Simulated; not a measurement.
# P: a trial structure relaxed, part 2 of 2

Aim: relax a trial structure of P and see where it ends.

DFT PBE, scalar-relativistic, plane waves, PAW. Earlier steps stand in the parts before.

## (4) Another rough relaxation

The end of the coarse run is made exact in the group found at a tolerance of 0.06 Å and reduced to its primitive cell, now 3 atoms.

Input file input.yaml:

```yaml
crystal:
  lattice:
    - [2.4975076184, -2.8206377243, 0.0]
    - [2.4975076184, 2.8206377243, 0.0]
    - [0.0, 0.0, 3.5006410823]
  atoms:
    - { symbol: P, position: [0.0, 0.0, 0.0] }
    - { symbol: P, position: [0.7185714602, 0.2814285398, 0.5] }
    - { symbol: P, position: [0.2814285398, 0.7185714602, 0.5] }
basis:
  ecutwfc: 420
kpoints:
  mp_grid: { grid: [6, 6, 6] }
hamiltonian:
  xc: pbe
scf:
  occupations: { method: gaussian, width: 0.1 }
  lower_state_search: "off"
output:
  forces: true
  stress: true
  eigenvalues: true
relax:
  adjacent_minimum: "off"
  f_tol: 0.04
  max_steps: 70
  cell: { stress_tol: 0.4 }
```

On the command line:

```console
dft run input.yaml --threads 1 --pin off --max-ram 2560MiB --backend cpu --events-out ev --progress --plain --runs-dir out
```

What it wrote (excerpt; [...] marks lines left out):

```text
[...]
relax step   5: F+E_penalty+E_count = -2265.62508695 eV  Δ(F+E_penalty+E_count) = +1.512e-4 eV  max|allowed force component| = 5.565e-3 eV/Å  Δτ_max = 0.0000 Å  P = +0.013 GPa  Ω = 48.138 Å³  stress off target by 1.41e-1 GPa  SCF on the basis re-selected at this cell (its energy is not [...]
SCF converged after 7 iterations
Free energy (F): -2265.625087 eV
[...]
E sigma→0 (E₀):  -2265.622772 eV
Entropy (-TS):   -0.004630 eV (-1.543 meV/atom)
Fermi energy:    9.535558 eV
[...]
--- Forces (eV/Å), atoms counted from 1 ---
  atom   1  P      0.00000000     0.00000000     0.00000000
  atom   2  P      0.00000000    -0.00556481     0.00000000
  atom   3  P      0.00000000     0.00556481     0.00000000
[...]
--- Stress (GPa, compression-positive) ---
       -0.090319       0.000000       0.000000
        0.000000       0.141424       0.000000
        0.000000       0.000000      -0.011023
  P = ⅓ Tr σ = 0.0134 GPa (0.134 kbar)
--- Band table (eV; the first three rows and the last of 52) ---
  k-point 0: bands = ["-6.3778", "1.5769", "1.7863", "4.4601", "4.6390", "7.3416", "7.6291", "9.8949", "11.0181", "12.9251", "13.4526", "13.9835"]
[...]
--- Relaxed structure (4 steps of the walk, 4 accepted, 1 SCFs on fresh bases) ---
  F+E_penalty+E_count = -2265.62508695 eV   max|allowed force component| = 5.565e-3 eV/Å   (the final SCF, on the basis selected at the relaxed cell)
  cell:  # Å, volume = 48.1381 Å³
    - [2.4437298203330697, -2.8226394623561726, 0.0]
    - [2.4437298203330697, 2.8226394623561726, 0.0]
    - [0.0, 0.0, 3.489396342627492]
  atoms:
    - { symbol: P, position: [0.0, 0.0, 0.0] }
    - { symbol: P, position: [0.7165886045978312, 0.28341139540216875, 0.5] }
    - { symbol: P, position: [0.28341139540216875, 0.7165886045978312, 0.5] }
```

Wall time 20 s (1 thread of Arm Neoverse N1, shared host); peak memory 0.31 GiB.

## (5) Final relaxation

The end of the coarse run is made exact in the group found at a tolerance of 0.06 Å and reduced to its primitive cell.

Input file input.yaml:

```yaml
crystal:
  lattice:
    - [2.4437298203, -2.8226394624, 0.0]
    - [2.4437298203, 2.8226394624, 0.0]
    - [0.0, 0.0, 3.4893963426]
  atoms:
    - { symbol: P, position: [0.0, 0.0, 0.0] }
    - { symbol: P, position: [0.7165886046, 0.2834113954, 0.5] }
    - { symbol: P, position: [0.2834113954, 0.7165886046, 0.5] }
basis:
  ecutwfc: 420
kpoints:
  mp_grid: { grid: [12, 12, 14] }
hamiltonian:
  xc: pbe
scf:
  occupations: { method: gaussian, width: 0.1 }
output:
  forces: true
  stress: true
  eigenvalues: true
relax:
  adjacent_minimum: "off"
  f_tol: 0.01
  max_steps: 80
  cell: { stress_tol: 0.05 }
```

On the command line:

```console
dft run input.yaml --threads 1 --pin off --max-ram 2560MiB --backend cpu --events-out ev --progress --plain --runs-dir out
```

What it wrote:

```text
Warning: RAYON_NUM_THREADS=1 ignored (pool sized by the plan → 1); use --threads N
[... 8 set-up lines as earlier in the session ...]
Crystal: 3 atoms, lattice volume = 48.138 Å³
Basis set: ecut = 420 eV, 943 PW (Γ), exchange–correlation on 50×50×48 points (8 copies of the dense FFT grid, shifted against one another)
Bands: 12, of which v1, the nominal top of the filled ones, is band 8 counted from 1 (7 counted from 0)
Symmetry: 8 space group operations
Space group: Cmmm (ITA 65), of the structure as read, at distance tolerance 3.6e-5 Å
k-points: 344 of 2016
[... 6 set-up lines as earlier in the session ...]
SCF iter   1: F=—  HF=-2265.595266 eV  |F-HF|=—  |Δ(HF+E_count)|=         —  Δρ=6.51e-3  dr2=2.77e-2  ethr=1.77e-3  ⟨swp⟩=6.6  Hψ=30766  notcnv=0
preconditioner: auto → none  [metal: Δε(μ)=0.006 eV  Ē_g=9.717 eV  σ=0.100 eV  W_gap=0.03  n_scr=8 (ndim 8)  ℏωp=20.7 eV  f_vac=0.000  D(μ)=1.87/eV (n_scr^D=18)  sad-step TF]
SCF iter   2: F=—  HF=-2265.590838 eV  |F-HF|=—  |Δ(HF+E_count)|=   4.43e-3  Δρ=4.02e-3  dr2=1.21e-2  ethr=1.85e-4  ⟨swp⟩=1.3  Hψ=7068  notcnv=0  defer=1
SCF iter   3: F=—  HF=-2265.587718 eV  |F-HF|=—  |Δ(HF+E_count)|=   3.12e-3  Δρ=5.38e-4  dr2=7.61e-5  ethr=8.08e-5  ⟨swp⟩=2.8  Hψ=6456  notcnv=0  defer=1
SCF iter   4: F=—  HF=-2265.587708 eV  |F-HF|=—  |Δ(HF+E_count)|=   1.04e-5  Δρ=9.83e-5  dr2=6.33e-6  ethr=5.08e-7  ⟨swp⟩=2.5  Hψ=6741  notcnv=0  defer=1
SCF iter   5: F=—  HF=-2265.587708 eV  |F-HF|=—  |Δ(HF+E_count)|=   4.07e-7  Δρ=2.53e-5  dr2=4.23e-7  ethr=4.22e-8  ⟨swp⟩=2.4  Hψ=6210  notcnv=0  defer=1
SCF iter   6: F=-2265.587708 eV  HF=-2265.587708 eV  |F-HF|=1.43e-9  |Δ(HF+E_count)|=   1.03e-7  Δρ=6.23e-6  dr2=1.48e-8  ethr=6.67e-10  ⟨swp⟩=8.5  Hψ=24538  notcnv=0
SCF 1 converged in 6 iterations: F = -2265.587708 eV  dr2 = 1.48e-8
relax step   1: F+E_penalty+E_count = -2265.58770760 eV  Δ(F+E_penalty+E_count) = +0.000e0 eV  max|allowed force component| = 1.319e-1 eV/Å  Δτ_max = 0.0000 Å  P = +0.425 GPa  Ω = 48.138 Å³  (6 SCF iters, dr2 threshold 1.00e-7 eV, accepted)
Crystal: 3 atoms, lattice volume = 48.586 Å³
Basis set: ecut = 420 eV, 959 PW (Γ), exchange–correlation on 50×50×48 points (8 copies of the dense FFT grid, shifted against one another)
[... 2 set-up lines as earlier in the session ...]
iter 1 solved again at ethr=1.16e-6 eV; its pass at ethr=3.10e-3 eV (dr2=1.75e-4 eV) is discarded
SCF iter   1: F=—  HF=-2265.595169 eV  |F-HF|=—  |Δ(HF+E_count)|=         —  Δρ=6.38e-4  dr2=1.78e-4  ethr=1.16e-6  ⟨swp⟩=3.1  Hψ=36525  notcnv=0
preconditioner: auto → none  [metal: Δε(μ)=0.005 eV  Ē_g=9.686 eV  σ=0.100 eV  W_gap=0.03  n_scr=8 (ndim 8)  ℏωp=20.6 eV  f_vac=0.000  D(μ)=1.82/eV (n_scr^D=18)]
SCF iter   2: F=—  HF=-2265.595138 eV  |F-HF|=—  |Δ(HF+E_count)|=   3.06e-5  Δρ=2.91e-4  dr2=2.88e-5  ethr=1.16e-6  ⟨swp⟩=1.1  Hψ=4151  notcnv=0
SCF iter   3: F=—  HF=-2265.595142 eV  |F-HF|=—  |Δ(HF+E_count)|=   4.01e-6  Δρ=4.44e-5  dr2=6.60e-7  ethr=1.92e-7  ⟨swp⟩=2.5  Hψ=6311  notcnv=0
iter 4 did not close the SCF: its close was put off for the readings that it lacked (scf_convergence_deferred on its scf_iter line)
SCF iter   4: F=-2265.595142 eV  HF=-2265.595142 eV  |F-HF|=1.21e-8  |Δ(HF+E_count)|=   1.59e-7  Δρ=1.27e-5  dr2=4.76e-8  ethr=4.40e-9  ⟨swp⟩=2.4  Hψ=6567  notcnv=0
iter 5 did not close the SCF: its close was put off for the readings that it lacked (scf_convergence_deferred on its scf_iter line)
SCF iter   5: F=-2265.595142 eV  HF=-2265.595142 eV  |F-HF|=4.97e-10  |Δ(HF+E_count)|=   2.23e-8  Δρ=1.54e-6  dr2=6.26e-10  ethr=3.17e-10  ⟨swp⟩=2.7  Hψ=6883  notcnv=0
SCF iter   6: F=-2265.595142 eV  HF=-2265.595142 eV  |F-HF|=2.05e-11  |Δ(HF+E_count)|=  6.22e-10  Δρ=2.51e-7  dr2=1.52e-11  ethr=4.17e-12  ⟨swp⟩=2.5  Hψ=18814  notcnv=0
SCF 2 converged in 6 iterations: F = -2265.595142 eV  dr2 = 1.52e-11
relax step   2: F+E_penalty+E_count = -2265.59514250 eV  Δ(F+E_penalty+E_count) = -7.435e-3 eV  max|allowed force component| = 6.916e-2 eV/Å  Δτ_max = 0.0106 Å  P = -0.051 GPa  Ω = 48.586 Å³  energy of the carried Pulay correction = -7.195e-5 eV  (6 SCF iters, dr2 threshold 3.00e-7 eV, accepted)
Crystal: 3 atoms, lattice volume = 48.806 Å³
Basis set: ecut = 420 eV, 955 PW (Γ), exchange–correlation on 50×50×48 points (8 copies of the dense FFT grid, shifted against one another)
iter 1 solved again at ethr=3.88e-6 eV; its pass at ethr=3.10e-3 eV (dr2=5.83e-4 eV) is discarded
SCF iter   1: F=—  HF=-2265.599375 eV  |F-HF|=—  |Δ(HF+E_count)|=         —  Δρ=1.04e-3  dr2=6.14e-4  ethr=3.88e-6  ⟨swp⟩=2.2  Hψ=36191  notcnv=0
preconditioner: auto → none  [metal: Δε(μ)=0.011 eV  Ē_g=9.695 eV  σ=0.100 eV  W_gap=0.06  n_scr=6 (ndim 8)  ℏωp=20.6 eV  f_vac=0.000  D(μ)=1.79/eV (n_scr^D=18)]
SCF iter   2: F=—  HF=-2265.599280 eV  |F-HF|=—  |Δ(HF+E_count)|=   9.52e-5  Δρ=4.57e-4  dr2=8.35e-5  ethr=3.88e-6  ⟨swp⟩=1.9  Hψ=5373  notcnv=0
SCF iter   3: F=—  HF=-2265.599259 eV  |F-HF|=—  |Δ(HF+E_count)|=   2.03e-5  Δρ=1.02e-4  dr2=4.53e-6  ethr=5.56e-7  ⟨swp⟩=2.1  Hψ=6176  notcnv=0
iter 4 did not close the SCF: its close was put off for the readings that it lacked (scf_convergence_deferred on its scf_iter line)
SCF iter   4: F=-2265.599260 eV  HF=-2265.599260 eV  |F-HF|=8.79e-8  |Δ(HF+E_count)|=   2.38e-7  Δρ=2.17e-5  dr2=9.63e-8  ethr=3.02e-8  ⟨swp⟩=2.7  Hψ=6569  notcnv=0
iter 5 did not close the SCF: its close was put off for the readings that it lacked (scf_convergence_deferred on its scf_iter line)
SCF iter   5: F=-2265.599260 eV  HF=-2265.599260 eV  |F-HF|=3.14e-10  |Δ(HF+E_count)|=   9.83e-8  Δρ=1.61e-6  dr2=8.37e-10  ethr=6.42e-10  ⟨swp⟩=2.8  Hψ=7052  notcnv=0
SCF iter   6: F=-2265.599260 eV  HF=-2265.599260 eV  |F-HF|=2.55e-11  |Δ(HF+E_count)|=  4.90e-10  Δρ=2.98e-7  dr2=1.90e-11  ethr=5.58e-12  ⟨swp⟩=2.8  Hψ=19401  notcnv=0
SCF 3 converged in 6 iterations: F = -2265.599260 eV  dr2 = 1.90e-11
relax step   3: F+E_penalty+E_count = -2265.59925976 eV  Δ(F+E_penalty+E_count) = -4.117e-3 eV  max|allowed force component| = 1.133e-2 eV/Å  Δτ_max = 0.0120 Å  P = +0.101 GPa  Ω = 48.806 Å³  energy of the carried Pulay correction = -1.070e-4 eV  (6 SCF iters, dr2 threshold 3.00e-7 eV, accepted)
Crystal: 3 atoms, lattice volume = 48.898 Å³
Basis set: ecut = 420 eV, 967 PW (Γ), exchange–correlation on 50×50×48 points (8 copies of the dense FFT grid, shifted against one another)
iter 1 solved again at ethr=6.89e-8 eV; its pass at ethr=3.10e-3 eV (dr2=1.03e-5 eV) is discarded
SCF iter   1: F=—  HF=-2265.599313 eV  |F-HF|=—  |Δ(HF+E_count)|=         —  Δρ=1.57e-4  dr2=1.19e-5  ethr=6.89e-8  ⟨swp⟩=3.1  Hψ=33114  notcnv=0
preconditioner: auto → none  [metal: Δε(μ)=0.001 eV  Ē_g=9.682 eV  σ=0.100 eV  W_gap=0.01  n_scr=6 (ndim 8)  ℏωp=20.6 eV  f_vac=0.000  D(μ)=1.75/eV (n_scr^D=18)]
SCF iter   2: F=—  HF=-2265.599292 eV  |F-HF|=—  |Δ(HF+E_count)|=   2.15e-5  Δρ=6.53e-5  dr2=1.36e-6  ethr=6.89e-8  ⟨swp⟩=2.4  Hψ=6499  notcnv=0
SCF iter   3: F=—  HF=-2265.599292 eV  |F-HF|=—  |Δ(HF+E_count)|=   4.97e-8  Δρ=1.84e-5  dr2=1.28e-7  ethr=9.05e-9  ⟨swp⟩=1.7  Hψ=5572  notcnv=0
iter 4 did not close the SCF: its close was put off for the readings that it lacked (scf_convergence_deferred on its scf_iter line)
SCF iter   4: F=-2265.599292 eV  HF=-2265.599292 eV  |F-HF|=7.09e-10  |Δ(HF+E_count)|=   3.91e-9  Δρ=2.86e-6  dr2=2.59e-9  ethr=8.54e-10  ⟨swp⟩=2.4  Hψ=6415  notcnv=0
iter 5 did not close the SCF: its close was put off for the readings that it lacked (scf_convergence_deferred on its scf_iter line)
SCF iter   5: F=-2265.599292 eV  HF=-2265.599292 eV  |F-HF|=2.41e-11  |Δ(HF+E_count)|=   1.08e-9  Δρ=3.17e-7  dr2=2.67e-11  ethr=1.73e-11  ⟨swp⟩=2.4  Hψ=6775  notcnv=0
SCF iter   6: F=-2265.599292 eV  HF=-2265.599292 eV  |F-HF|=1.36e-12  |Δ(HF+E_count)|=  2.77e-11  Δρ=5.21e-8  dr2=6.03e-13  ethr=1.00e-12  ⟨swp⟩=2.7  Hψ=16717  notcnv=0
SCF 4 converged in 6 iterations: F = -2265.599292 eV  dr2 = 6.03e-13
relax step   4: F+E_penalty+E_count = -2265.59929184 eV  Δ(F+E_penalty+E_count) = -3.208e-5 eV  max|allowed force component| = 1.145e-3 eV/Å  Δτ_max = 0.0014 Å  P = -0.038 GPa  Ω = 48.898 Å³  energy of the carried Pulay correction = -1.217e-4 eV  (6 SCF iters, dr2 threshold 6.79e-8 eV, accepted)
[... 1 set-up line as earlier in the session ...]
iter 1 solved again at ethr=1.77e-7 eV; its pass at ethr=3.10e-3 eV (dr2=2.66e-5 eV) is discarded
SCF iter   1: F=—  HF=-2265.599562 eV  |F-HF|=—  |Δ(HF+E_count)|=         —  Δρ=3.01e-5  dr2=3.86e-8  ethr=1.77e-7  ⟨swp⟩=3.8  Hψ=44307  notcnv=0
preconditioner: auto → none  [metal: Δε(μ)=0.001 eV  Ē_g=9.682 eV  σ=0.100 eV  W_gap=0.00  n_scr=6 (ndim 8)  ℏωp=20.6 eV  f_vac=0.000  D(μ)=1.75/eV (n_scr^D=18)]
SCF iter   2: F=—  HF=-2265.599544 eV  |F-HF|=—  |Δ(HF+E_count)|=   1.84e-5  Δρ=1.54e-5  dr2=1.03e-8  ethr=2.58e-10  ⟨swp⟩=2.5  Hψ=7139  notcnv=0
SCF iter   3: F=—  HF=-2265.599544 eV  |F-HF|=—  |Δ(HF+E_count)|=   1.36e-7  Δρ=6.30e-7  dr2=2.52e-10  ethr=6.89e-11  ⟨swp⟩=2.0  Hψ=6804  notcnv=0
iter 4 did not close the SCF: its close was put off for the readings that it lacked (scf_convergence_deferred on its scf_iter line)
SCF iter   4: F=-2265.599544 eV  HF=-2265.599544 eV  |F-HF|=2.27e-12  |Δ(HF+E_count)|=  7.28e-11  Δρ=2.76e-7  dr2=2.09e-11  ethr=1.68e-12  ⟨swp⟩=2.9  Hψ=6822  notcnv=0
iter 5 did not close the SCF: its close was put off for the readings that it lacked (scf_convergence_deferred on its scf_iter line)
SCF iter   5: F=-2265.599544 eV  HF=-2265.599544 eV  |F-HF|=0.00e0  |Δ(HF+E_count)|=  4.55e-12  Δρ=7.05e-8  dr2=1.93e-12  ethr=1.00e-12  ⟨swp⟩=1.0  Hψ=4139  notcnv=0
iter 6 did not close the SCF: its close was put off for the readings that it lacked (scf_convergence_deferred on its scf_iter line)
SCF iter   6: F=-2265.599544 eV  HF=-2265.599544 eV  |F-HF|=4.55e-13  |Δ(HF+E_count)|=  1.36e-12  Δρ=8.55e-9  dr2=3.61e-14  ethr=1.00e-12  ⟨swp⟩=1.0  Hψ=4143  notcnv=0
iter 7 did not close the SCF: its close was put off for the readings that it lacked (scf_convergence_deferred on its scf_iter line)
SCF iter   7: F=-2265.599544 eV  HF=-2265.599544 eV  |F-HF|=2.27e-12  |Δ(HF+E_count)|=  4.55e-13  Δρ=3.66e-9  dr2=6.60e-15  ethr=1.00e-12  ⟨swp⟩=1.1  Hψ=4147  notcnv=0
SCF iter   8: F=-2265.599544 eV  HF=-2265.599544 eV  |F-HF|=4.55e-13  |Δ(HF+E_count)|=  9.09e-13  Δρ=7.25e-10  dr2=2.86e-16  ethr=1.00e-12  ⟨swp⟩=4.9  Hψ=19925  notcnv=0
SCF 5 converged in 8 iterations: F = -2265.599544 eV  dr2 = 2.86e-16
relax step   5: F+E_penalty+E_count = -2265.59954385 eV  Δ(F+E_penalty+E_count) = -2.520e-4 eV  max|allowed force component| = 1.113e-3 eV/Å  Δτ_max = 0.0000 Å  P = -0.026 GPa  Ω = 48.898 Å³  stress off target by 4.52e-2 GPa  SCF on the basis re-selected at this cell (its energy is not comparable with the rows above)  (8 SCF iters)
basis re-selected at this cell: Δ(F+E_penalty+E_count) = -2.520e-4 eV, ΔP = +0.012 GPa vs the last step (what re-selecting the basis moved, of the pressure what is left beyond the Pulay correction that the steps carried, after the strain that the cell walked since its last selection, with what the two solves' SCF thresholds leave and, on support functions, any second-order correction that the steps lacked; it is no measure of the basis error at this ecutwfc). This SCF's stress stands 4.52e-2 GPa from its target on what of the cell is left free (relax.cell.stress_tol is 5.00e-2 GPa) and its largest allowed force component is 1.11e-3 eV/Å (relax.f_tol is 1.00e-2 eV/Å): within both
SCF converged after 8 iterations
Free energy (F): -2265.599544 eV
Harris-Foulkes:  -2265.599544 eV  (|F-HF|=4.55e-13)
Internal energy: -2265.590811 eV  (E = F + TS)
E sigma→0 (E₀):  -2265.595178 eV
Entropy (-TS):   -0.008732 eV (-2.911 meV/atom)
Fermi energy:    9.350804 eV
--- Per-component energies (eV) ---
  E_band       = 43.033046
  E_kinetic    = 210.311694
  E_local      = -120.166906  (includes V_loc(G=0)·N_el)
  E_nonlocal   = 100.520005
  E_hartree    = 28.417349
  E_xc         = -184.122876
  E_vxc        = -182.127927  (∫ρ·V_xc dr)
  E_paw        = -1707.659156  (= ΣΔE_a)
  E_vpaw       = -22.338528  (= ΣTr[D̂ρ^β])
  E_aug_tail   = 0.000010  (compensation charges beyond the density's cutoff)
  E_ewald      = -592.890932
  E_smearing   = -0.008732  (= −TS)
  E_closure    = 0.000000  (closes the sum)
  Σ components = -2265.599544   (vs F -2265.599544, Δ=0.00e0)
--- Forces (eV/Å), atoms counted from 1 ---
  atom   1  P     -0.00000000     0.00000000     0.00000000
  atom   2  P     -0.00000000    -0.00111339    -0.00000000
  atom   3  P     -0.00000000     0.00111339     0.00000000
  max |Σ_I F_I| component: 2.78e-17 eV/Å
--- Stress (GPa, compression-positive) ---
       -0.010369       0.000000      -0.000000
        0.000000      -0.045219       0.000000
       -0.000000       0.000000      -0.021632
  P = ⅓ Tr σ = -0.0257 GPa (-0.257 kbar)
--- Band table (eV; the first three rows and the last of 344) ---
  k-point 0: bands = ["-6.5107", "1.3259", "1.4944", "4.1707", "4.5408", "7.2653", "7.2998", "10.1763", "10.5091", "13.1271", "13.1830", "13.4016"]
  k-point 1: bands = ["-6.4595", "1.3008", "1.3738", "4.0126", "4.5694", "7.3497", "7.6965", "9.6624", "10.7566", "12.6675", "13.3620", "13.5087"]
  k-point 2: bands = ["-6.3072", "0.7416", "1.5160", "3.8214", "4.6516", "7.4984", "8.6337", "8.8113", "10.9893", "12.0956", "13.2174", "13.8316"]
  k-point 343: bands = ["-1.4730", "-1.0287", "-0.8218", "1.3594", "2.6272", "2.9080", "6.2219", "7.0894", "14.3267", "16.7019", "16.8332", "17.0174"]
--- Relaxed structure (4 steps of the walk, 4 accepted, 1 SCFs on fresh bases) ---
  F+E_penalty+E_count = -2265.59954385 eV   max|allowed force component| = 1.113e-3 eV/Å   (the final SCF, on the basis selected at the relaxed cell)
  cell:  # Å, volume = 48.8979 Å³
    - [2.491433472748056, -2.766725845733784, 1.556967287883518e-32]
    - [2.491433472748056, 2.766725845733784, 7.201044360059507e-33]
    - [1.625712809815113e-32, -5.17272257668445e-33, 3.546863174637369]
  atoms:
    - { symbol: P, position: [1.2803644566584229e-20, -1.2803644566583867e-20, 2.874676345749448e-37] }
    - { symbol: P, position: [0.7203574228014874, 0.2796425771985128, 0.5000000000000001] }
    - { symbol: P, position: [0.2796425771985128, 0.7203574228014874, 0.5000000000000001] }
```

It took 2.1 min on 1 thread of Arm Neoverse N1, shared host; peak memory 0.46 GiB.

Step by step:

```csv
step,E - E(step 1) (eV/cell),largest force component (eV/Å),pressure (GPa),volume (Å³)
1,0.0000,0.1319,0.42,48.14
2,-0.0074,0.0692,-0.05,48.59
3,-0.0116,0.0113,0.10,48.81
4,-0.0116,0.0011,-0.04,48.90
5,-0.0118,0.0011,-0.03,48.90
```

Step 1 is the start. Step 5 repeats the geometry before it on a plane-wave basis chosen anew for that cell, so its energy need not be comparable with the rows above.

Lengths and angles in the start's conventional setting:

|  | before | after | change |
| --- | --- | --- | --- |
| a (Å) | 4.887 | 4.983 | +2.0 % |
| b (Å) | 5.645 | 5.533 | -2.0 % |
| c (Å) | 3.489 | 3.547 | +1.6 % |
| volume (Å³/atom) | 16.05 | 16.30 | +1.6 % |
| shortest distance (Å) | 2.367 | 2.354 | -0.6 % |
| space group (0.01 Å) | Cmmm | Cmmm | same |

Forces and stress were held to the start's 8 operations: a distortion of lower symmetry was not tested.

## (6) Results

This closing draws on all 2 parts. Changes of volume or cell count from the first structure of part 1.

| quantity | value |
| --- | --- |
| symmetry at the end (tolerance 0.05 Å) | space group Cmmm (No. 65) |
| conventional cell | a = 4.983 Å, b = 5.533 Å, c = 3.547 Å, α = 90.00°, β = 90.00°, γ = 90.00° |
| volume | 16.30 Å³/atom |
| energy over the standard state, black P | +0.48 eV/atom |
| gap on the mesh | none (metal) |

**Reading.** The symmetry goes from space group Cmc2_1 (No. 36) to space group Cmmm (No. 65), and the volume per atom shrinks by 14.3 % from the first guess. It lies above the element's standard state, so it is metastable at best. No finished test with a distortion of lower symmetry is shown, so the end may be a saddle point.
